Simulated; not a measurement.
# BGeH (singlet): PBE, r2SCAN, B97M-V, PBE0, B3LYP, wB97M-V, B2PLYP, RKS PBE0 over vertical spin and charge gaps and displaced geometries, cc-pVTZ, part 2 of 3

Gaussian basis; cc-pVTZ, all electrons in the functionals, frozen cores in the correlation of double hybrids and RPA.

## 13. PBE0, charge 1, doublet

in.yaml

```yaml
crystal:
  periodic: [false, false, false]
  atoms:
    - {symbol: Ge, position_ang: [0.000000, 0.000000, 1.704490]}
    - {symbol: B, position_ang: [0.000000, 0.000000, -0.258320]}
    - {symbol: H, position_ang: [0.000000, 0.000000, -1.446169]}
basis:
  gaussian: {orbitals: cc-pVTZ}
total_charge: 1
magnetization: {spin_polarized: true, initial_magnetization: 1}
hamiltonian: {xc: {name: PBE0}}
output: {orbitals: {seedname: orbitals}}
```

Started as:

```bash
> dft run in.yaml --threads 1 --pin off --events-out ev --progress --plain --max-ram 2393MiB
```

The log of the run, shortened:

```text
Functional definition: PBE0
  name "PBE0"
  cite "Adamo & Barone, J. Chem. Phys. 110, 6158 (1999) doi:10.1063/1.478522"
  cite "Perdew, Burke & Ernzerhof, Phys. Rev. Lett. 77, 3865 (1996) doi:10.1103/PhysRevLett.77.3865"
  parent pbe
[...]
686 factors; their error is unknown
[...]
mean field -57192.11812310 eV, -2101.7715748140 hartree, gradient 4.1e-6 eV, S^2 0.753672; 1 other end points of the search recorded, 0 dependent functions left out
reference -57192.11814922 eV, -2101.7715757739 hartree; 19, 18 occupied and 68, 69 virtual orbitals, 686 factors
Total energy: -57192.11814922 eV, -2101.7715757739 hartree
```

It took 3.9 s on 1 thread of Arm Neoverse V2, shared host.

From the report: ⟨S²⟩ of the determinant 0.754 (pure doublet: 0.75).

From charge 0, singlet: +8.397 eV.

The fields below are evaluated on a grid from the run's orbitals.

Frontier orbitals at PBE0/cc-pVTZ (alpha spin), with the share of their density that lies nearest to each atom:

| orbital | energy (eV) | lies on |
| --- | --- | --- |
| HOMO | -13.14 | B2 55 %; Ge1 42 % |
| LUMO | -10.83 | B2 49 %; Ge1 48 % |

ELF in a plane through or near 3 of the atoms.

Values, 10 rows by 14 columns:
```
0.00 0.00 0.00 0.00 0.00 0.00 0.01 0.02 0.02 0.02 0.02 0.01 0.00 0.00
0.00 0.00 0.00 0.00 0.00 0.03 0.13 0.37 0.24 0.25 0.42 0.37 0.08 0.00
0.00 0.00 0.00 0.02 0.17 0.19 0.34 0.72 0.51 0.47 0.75 0.82 0.55 0.01
0.00 0.00 0.01 0.61 0.94 0.82 0.62 0.92 0.72 0.35 0.58 0.93 0.93 0.16
0.00 0.00 0.14 0.97 1.00 1.00 0.19 0.84 0.59 0.48 0.36 0.78 0.97 0.51
0.00 0.00 0.19 0.98 1.00 1.00 0.23 0.51 0.55 0.66 0.55 0.70 0.97 0.57
0.00 0.00 0.06 0.89 0.99 0.96 0.57 0.94 0.68 0.21 0.28 0.88 0.96 0.35
0.00 0.00 0.00 0.19 0.63 0.50 0.50 0.85 0.65 0.52 0.80 0.91 0.83 0.05
0.00 0.00 0.00 0.00 0.05 0.10 0.26 0.62 0.42 0.41 0.67 0.71 0.36 0.00
0.00 0.00 0.00 0.00 0.00 0.01 0.04 0.12 0.09 0.10 0.13 0.07 0.01 0.00
```
The map spans 8.6 Å across and 5.2 Å up, centred on the molecule. Atoms in the plane (x, y in Å): Ge1 (1.7, 0.0), B2 (-0.3, 0.0), H3 (-1.4, 0.0).

On the surface of density 0.002 e/bohr³ the electrostatic potential runs from 5.17 to 9.14 V.

The spin density lies nearest to B2 55 %; Ge1 41 %.

## 14. PBE0, displaced geometry v1

in.yaml

```yaml
crystal:
  periodic: [false, false, false]
  atoms:
    - {symbol: Ge, position_ang: [-0.015433, -0.009008, 1.726129]}
    - {symbol: B, position_ang: [-0.016266, -0.025151, -0.247834]}
    - {symbol: H, position_ang: [0.031698, 0.034159, -1.478296]}
basis:
  gaussian: {orbitals: cc-pVTZ}
magnetization: {spin_polarized: true, initial_magnetization: 0}
hamiltonian: {xc: {name: PBE0}}
output: {orbitals: {seedname: orbitals}}
```

Launched as before.

The log of the run, shortened:

```text
Functional definition: PBE0
  name "PBE0"
  cite "Adamo & Barone, J. Chem. Phys. 110, 6158 (1999) doi:10.1063/1.478522"
  cite "Perdew, Burke & Ernzerhof, Phys. Rev. Lett. 77, 3865 (1996) doi:10.1103/PhysRevLett.77.3865"
  parent pbe
[...]
686 factors; their error is unknown
[...]
mean field -57200.48561532 eV, -2102.0790744814 hartree, gradient 3.4e-6 eV, S^2 1.006861; 6 other end points of the search recorded, 0 dependent functions left out
reference -57200.48563810 eV, -2102.0790753185 hartree; 19, 19 occupied and 68, 68 virtual orbitals, 686 factors
Total energy: -57200.48563810 eV, -2102.0790753185 hartree
```

Run time: 21 s. Hardware: 1 thread of Arm Neoverse V2, shared host.

From the report: ⟨S²⟩ of the determinant 1.007 (pure singlet: 0.00). The determinant is far from a pure spin state, so its energy mixes those of several spin states (harmless only where they are near-degenerate, as at dissociation).

From charge 0, singlet: +0.030 eV.

## 15. PBE0, displaced geometry v2

in.yaml

```yaml
crystal:
  periodic: [false, false, false]
  atoms:
    - {symbol: Ge, position_ang: [0.084376, 0.005225, 1.699487]}
    - {symbol: B, position_ang: [-0.080498, 0.013599, -0.251729]}
    - {symbol: H, position_ang: [-0.003878, -0.018825, -1.447758]}
basis:
  gaussian: {orbitals: cc-pVTZ}
magnetization: {spin_polarized: true, initial_magnetization: 0}
hamiltonian: {xc: {name: PBE0}}
output: {orbitals: {seedname: orbitals}}
```

The command is unchanged.

The log of the run, shortened:

```text
Functional definition: PBE0
  name "PBE0"
  cite "Adamo & Barone, J. Chem. Phys. 110, 6158 (1999) doi:10.1063/1.478522"
  cite "Perdew, Burke & Ernzerhof, Phys. Rev. Lett. 77, 3865 (1996) doi:10.1103/PhysRevLett.77.3865"
  parent pbe
[...]
686 factors; their error is unknown
[...]
mean field -57200.50313839 eV, -2102.0797184423 hartree, gradient 2.9e-6 eV, S^2 1.007217; 6 other end points of the search recorded, 0 dependent functions left out
reference -57200.50316114 eV, -2102.0797192784 hartree; 19, 19 occupied and 68, 68 virtual orbitals, 686 factors
Total energy: -57200.50316114 eV, -2102.0797192784 hartree
```

Wall time 21 s (1 thread of Arm Neoverse V2, shared host).

From the report: ⟨S²⟩ of the determinant 1.007 (pure singlet: 0.00). The determinant is far from a pure spin state, so its energy mixes those of several spin states (harmless only where they are near-degenerate, as at dissociation).

From charge 0, singlet: +0.012 eV.

## 16. B3LYP, charge 0, singlet

in.yaml

```yaml
crystal:
  periodic: [false, false, false]
  atoms:
    - {symbol: Ge, position_ang: [0.000000, 0.000000, 1.704490]}
    - {symbol: B, position_ang: [0.000000, 0.000000, -0.258320]}
    - {symbol: H, position_ang: [0.000000, 0.000000, -1.446169]}
basis:
  gaussian: {orbitals: cc-pVTZ}
magnetization: {spin_polarized: true, initial_magnetization: 0}
hamiltonian: {xc: {name: B3LYP}}
```

Launched as before.

The log of the run, shortened:

```text
Functional definition: B3LYP
  name "B3LYP"
  cite "Stephens, Devlin, Chabalowski & Frisch, J. Phys. Chem. 98, 11623 (1994) doi:10.1021/j100096a001"
  cite "Becke, Phys. Rev. A 38, 3098 (1988) doi:10.1103/PhysRevA.38.3098"
  cite "Lee, Yang & Parr, Phys. Rev. B 37, 785 (1988) doi:10.1103/PhysRevB.37.785"
  cite "Vosko, Wilk & Nusair, Can. J. Phys. 58, 1200 (1980) doi:10.1139/p80-159"
[...]
686 factors; their error is unknown
[...]
mean field -57210.18821756 eV, -2102.4356385371 hartree, gradient 7.3e-5 eV, S^2 1.004372; 4 other end points of the search recorded, 0 dependent functions left out
reference -57210.18840668 eV, -2102.4356454871 hartree; 19, 19 occupied and 68, 68 virtual orbitals, 686 factors
Total energy: -57210.18840668 eV, -2102.4356454871 hartree
```

It took 6 s on 1 thread of Arm Neoverse V2, shared host.

From the report: ⟨S²⟩ of the determinant 1.004 (pure singlet: 0.00). The determinant is far from a pure spin state, so its energy mixes those of several spin states (harmless only where they are near-degenerate, as at dissociation).

## 17. B3LYP, charge 1, doublet

in.yaml: that of step 16 with these lines changed.

```diff
@@ -8,3 +8,4 @@
   gaussian: {orbitals: cc-pVTZ}
-magnetization: {spin_polarized: true, initial_magnetization: 0}
+total_charge: 1
+magnetization: {spin_polarized: true, initial_magnetization: 1}
 hamiltonian: {xc: {name: B3LYP}}
```

Same command.

The log of the run, shortened:

```text
Functional definition: B3LYP
  name "B3LYP"
  cite "Stephens, Devlin, Chabalowski & Frisch, J. Phys. Chem. 98, 11623 (1994) doi:10.1021/j100096a001"
  cite "Becke, Phys. Rev. A 38, 3098 (1988) doi:10.1103/PhysRevA.38.3098"
  cite "Lee, Yang & Parr, Phys. Rev. B 37, 785 (1988) doi:10.1103/PhysRevB.37.785"
  cite "Vosko, Wilk & Nusair, Can. J. Phys. 58, 1200 (1980) doi:10.1139/p80-159"
[...]
686 factors; their error is unknown
[...]
mean field -57201.81979866 eV, -2102.1281048146 hartree, gradient 1.0e-5 eV, S^2 0.752458; 2 other end points of the search recorded, 0 dependent functions left out
reference -57201.81999633 eV, -2102.1281120791 hartree; 19, 18 occupied and 68, 69 virtual orbitals, 686 factors
Total energy: -57201.81999633 eV, -2102.1281120791 hartree
```

Wall time 4.1 s (1 thread of Arm Neoverse V2, shared host).

From the report: ⟨S²⟩ of the determinant 0.752 (pure doublet: 0.75).

From charge 0, singlet: +8.368 eV.

## 18. B3LYP, displaced geometry v1

in.yaml

```yaml
crystal:
  periodic: [false, false, false]
  atoms:
    - {symbol: Ge, position_ang: [-0.015433, -0.009008, 1.726129]}
    - {symbol: B, position_ang: [-0.016266, -0.025151, -0.247834]}
    - {symbol: H, position_ang: [0.031698, 0.034159, -1.478296]}
basis:
  gaussian: {orbitals: cc-pVTZ}
magnetization: {spin_polarized: true, initial_magnetization: 0}
hamiltonian: {xc: {name: B3LYP}}
```

The command is unchanged.

The log of the run, shortened:

```text
Functional definition: B3LYP
  name "B3LYP"
  cite "Stephens, Devlin, Chabalowski & Frisch, J. Phys. Chem. 98, 11623 (1994) doi:10.1021/j100096a001"
  cite "Becke, Phys. Rev. A 38, 3098 (1988) doi:10.1103/PhysRevA.38.3098"
  cite "Lee, Yang & Parr, Phys. Rev. B 37, 785 (1988) doi:10.1103/PhysRevB.37.785"
  cite "Vosko, Wilk & Nusair, Can. J. Phys. 58, 1200 (1980) doi:10.1139/p80-159"
[...]
686 factors; their error is unknown
[...]
mean field -57210.15461153 eV, -2102.4344035382 hartree, gradient 2.4e-6 eV, S^2 1.004436; 8 other end points of the search recorded, 0 dependent functions left out
reference -57210.15480109 eV, -2102.4344105045 hartree; 19, 19 occupied and 68, 68 virtual orbitals, 686 factors
Total energy: -57210.15480109 eV, -2102.4344105045 hartree
```

Run time: 20 s. Hardware: 1 thread of Arm Neoverse V2, shared host.

From the report: ⟨S²⟩ of the determinant 1.004 (pure singlet: 0.00). The determinant is far from a pure spin state, so its energy mixes those of several spin states (harmless only where they are near-degenerate, as at dissociation).

From charge 0, singlet: +0.034 eV.

## 19. B3LYP, displaced geometry v2

in.yaml

```yaml
crystal:
  periodic: [false, false, false]
  atoms:
    - {symbol: Ge, position_ang: [0.084376, 0.005225, 1.699487]}
    - {symbol: B, position_ang: [-0.080498, 0.013599, -0.251729]}
    - {symbol: H, position_ang: [-0.003878, -0.018825, -1.447758]}
basis:
  gaussian: {orbitals: cc-pVTZ}
magnetization: {spin_polarized: true, initial_magnetization: 0}
hamiltonian: {xc: {name: B3LYP}}
```

The command is unchanged.

The log of the run, shortened:

```text
Functional definition: B3LYP
  name "B3LYP"
  cite "Stephens, Devlin, Chabalowski & Frisch, J. Phys. Chem. 98, 11623 (1994) doi:10.1021/j100096a001"
  cite "Becke, Phys. Rev. A 38, 3098 (1988) doi:10.1103/PhysRevA.38.3098"
  cite "Lee, Yang & Parr, Phys. Rev. B 37, 785 (1988) doi:10.1103/PhysRevB.37.785"
  cite "Vosko, Wilk & Nusair, Can. J. Phys. 58, 1200 (1980) doi:10.1139/p80-159"
[...]
686 factors; their error is unknown
[...]
mean field -57210.17393872 eV, -2102.4351137991 hartree, gradient 2.6e-6 eV, S^2 1.004651; 10 other end points of the search recorded, 0 dependent functions left out
reference -57210.17412776 eV, -2102.4351207463 hartree; 19, 19 occupied and 68, 68 virtual orbitals, 686 factors
Total energy: -57210.17412776 eV, -2102.4351207463 hartree
```

Wall time 21 s (1 thread of Arm Neoverse V2, shared host).

From the report: ⟨S²⟩ of the determinant 1.005 (pure singlet: 0.00). The determinant is far from a pure spin state, so its energy mixes those of several spin states (harmless only where they are near-degenerate, as at dissociation).

From charge 0, singlet: +0.014 eV.

## 20. wB97M-V, charge 0, singlet

in.yaml

```yaml
crystal:
  periodic: [false, false, false]
  atoms:
    - {symbol: Ge, position_ang: [0.000000, 0.000000, 1.704490]}
    - {symbol: B, position_ang: [0.000000, 0.000000, -0.258320]}
    - {symbol: H, position_ang: [0.000000, 0.000000, -1.446169]}
basis:
  gaussian: {orbitals: cc-pVTZ}
magnetization: {spin_polarized: true, initial_magnetization: 0}
hamiltonian: {xc: {name: wB97M-V}}
output: {orbitals: {seedname: orbitals}}
```

The command is unchanged.

The log of the run, shortened:

```text
Functional definition: wB97M-V
  name "wB97M-V"
  cite "Mardirossian & Head-Gordon, J. Chem. Phys. 144, 214110 (2016) doi:10.1063/1.4952647"
  cite "Becke, J. Chem. Phys. 107, 8554 (1997) doi:10.1063/1.475007"
  cite "Vydrov & Van Voorhis, J. Chem. Phys. 133, 244103 (2010) doi:10.1063/1.3521275"
  # Of w^i u^j: cxij and so on, Table III.
[...]
  gx(w, u) = 1 - cx + cx01*u + cx10*w
[...]
      + integral(e_c_pw_mod_opposite_spin*gos(b97_w_opposite, b97_u_opposite)) + vv10(b, c)
679 factors; their error is unknown
131 factors; integrals over basis functions are off by at most 1.2e-4 eV
[...]
mean field -57205.08619149 eV, -2102.2481425370 hartree, gradient 8.7e-6 eV, S^2 1.002650; 5 other end points of the search recorded, 0 dependent functions left out
reference -57205.08622483 eV, -2102.2481437624 hartree; 19, 19 occupied and 68, 68 virtual orbitals, 679 factors
Total energy: -57205.08622483 eV, -2102.2481437624 hartree
```

Wall time 24 s (1 thread of Arm Neoverse V2, shared host); peak memory 0.26 GiB.

From the report: ⟨S²⟩ of the determinant 1.003 (pure singlet: 0.00). The determinant is far from a pure spin state, so its energy mixes those of several spin states (harmless only where they are near-degenerate, as at dissociation).

## 21. wB97M-V, charge 1, doublet

in.yaml: that of step 20 with these lines changed.

```diff
@@ -8,3 +8,4 @@
   gaussian: {orbitals: cc-pVTZ}
-magnetization: {spin_polarized: true, initial_magnetization: 0}
+total_charge: 1
+magnetization: {spin_polarized: true, initial_magnetization: 1}
 hamiltonian: {xc: {name: wB97M-V}}
```

The command is unchanged.

The log of the run, shortened:

```text
Functional definition: wB97M-V
  name "wB97M-V"
  cite "Mardirossian & Head-Gordon, J. Chem. Phys. 144, 214110 (2016) doi:10.1063/1.4952647"
  cite "Becke, J. Chem. Phys. 107, 8554 (1997) doi:10.1063/1.475007"
  cite "Vydrov & Van Voorhis, J. Chem. Phys. 133, 244103 (2010) doi:10.1063/1.3521275"
  # Of w^i u^j: cxij and so on, Table III.
[...]
  gx(w, u) = 1 - cx + cx01*u + cx10*w
[...]
      + integral(e_c_pw_mod_opposite_spin*gos(b97_w_opposite, b97_u_opposite)) + vv10(b, c)
679 factors; their error is unknown
131 factors; integrals over basis functions are off by at most 1.2e-4 eV
[...]
mean field -57196.97110480 eV, -2101.9499186018 hartree, gradient 2.3e-5 eV, S^2 0.751660; 1 other end points of the search recorded, 0 dependent functions left out
reference -57196.97114186 eV, -2101.9499199640 hartree; 19, 18 occupied and 68, 69 virtual orbitals, 679 factors
Total energy: -57196.97114186 eV, -2101.9499199640 hartree
```

It took 17 s on 1 thread of Arm Neoverse V2, shared host; peak memory 0.32 GiB.

From the report: ⟨S²⟩ of the determinant 0.752 (pure doublet: 0.75).

From charge 0, singlet: +8.115 eV.

## 22. wB97M-V, displaced geometry v1

in.yaml

```yaml
crystal:
  periodic: [false, false, false]
  atoms:
    - {symbol: Ge, position_ang: [-0.015433, -0.009008, 1.726129]}
    - {symbol: B, position_ang: [-0.016266, -0.025151, -0.247834]}
    - {symbol: H, position_ang: [0.031698, 0.034159, -1.478296]}
basis:
  gaussian: {orbitals: cc-pVTZ}
magnetization: {spin_polarized: true, initial_magnetization: 0}
hamiltonian: {xc: {name: wB97M-V}}
output: {orbitals: {seedname: orbitals}}
```

The command is unchanged.

The log of the run, shortened:

```text
Functional definition: wB97M-V
  name "wB97M-V"
  cite "Mardirossian & Head-Gordon, J. Chem. Phys. 144, 214110 (2016) doi:10.1063/1.4952647"
  cite "Becke, J. Chem. Phys. 107, 8554 (1997) doi:10.1063/1.475007"
  cite "Vydrov & Van Voorhis, J. Chem. Phys. 133, 244103 (2010) doi:10.1063/1.3521275"
  # Of w^i u^j: cxij and so on, Table III.
[...]
  gx(w, u) = 1 - cx + cx01*u + cx10*w
[...]
      + integral(e_c_pw_mod_opposite_spin*gos(b97_w_opposite, b97_u_opposite)) + vv10(b, c)
679 factors; their error is unknown
131 factors; integrals over basis functions are off by at most 1.1e-4 eV
[...]
mean field -57205.04495614 eV, -2102.2466271662 hartree, gradient 2.8e-7 eV, S^2 1.002709; 10 other end points of the search recorded, 0 dependent functions left out
reference -57205.04498958 eV, -2102.2466283950 hartree; 19, 19 occupied and 68, 68 virtual orbitals, 679 factors
Total energy: -57205.04498958 eV, -2102.2466283950 hartree
```

It took 2.8 min on 1 thread of Arm Neoverse V2, shared host; peak memory 0.33 GiB.

From the report: ⟨S²⟩ of the determinant 1.003 (pure singlet: 0.00). The determinant is far from a pure spin state, so its energy mixes those of several spin states (harmless only where they are near-degenerate, as at dissociation).

From charge 0, singlet: +0.041 eV.

(Continued in part 3 of 3.)
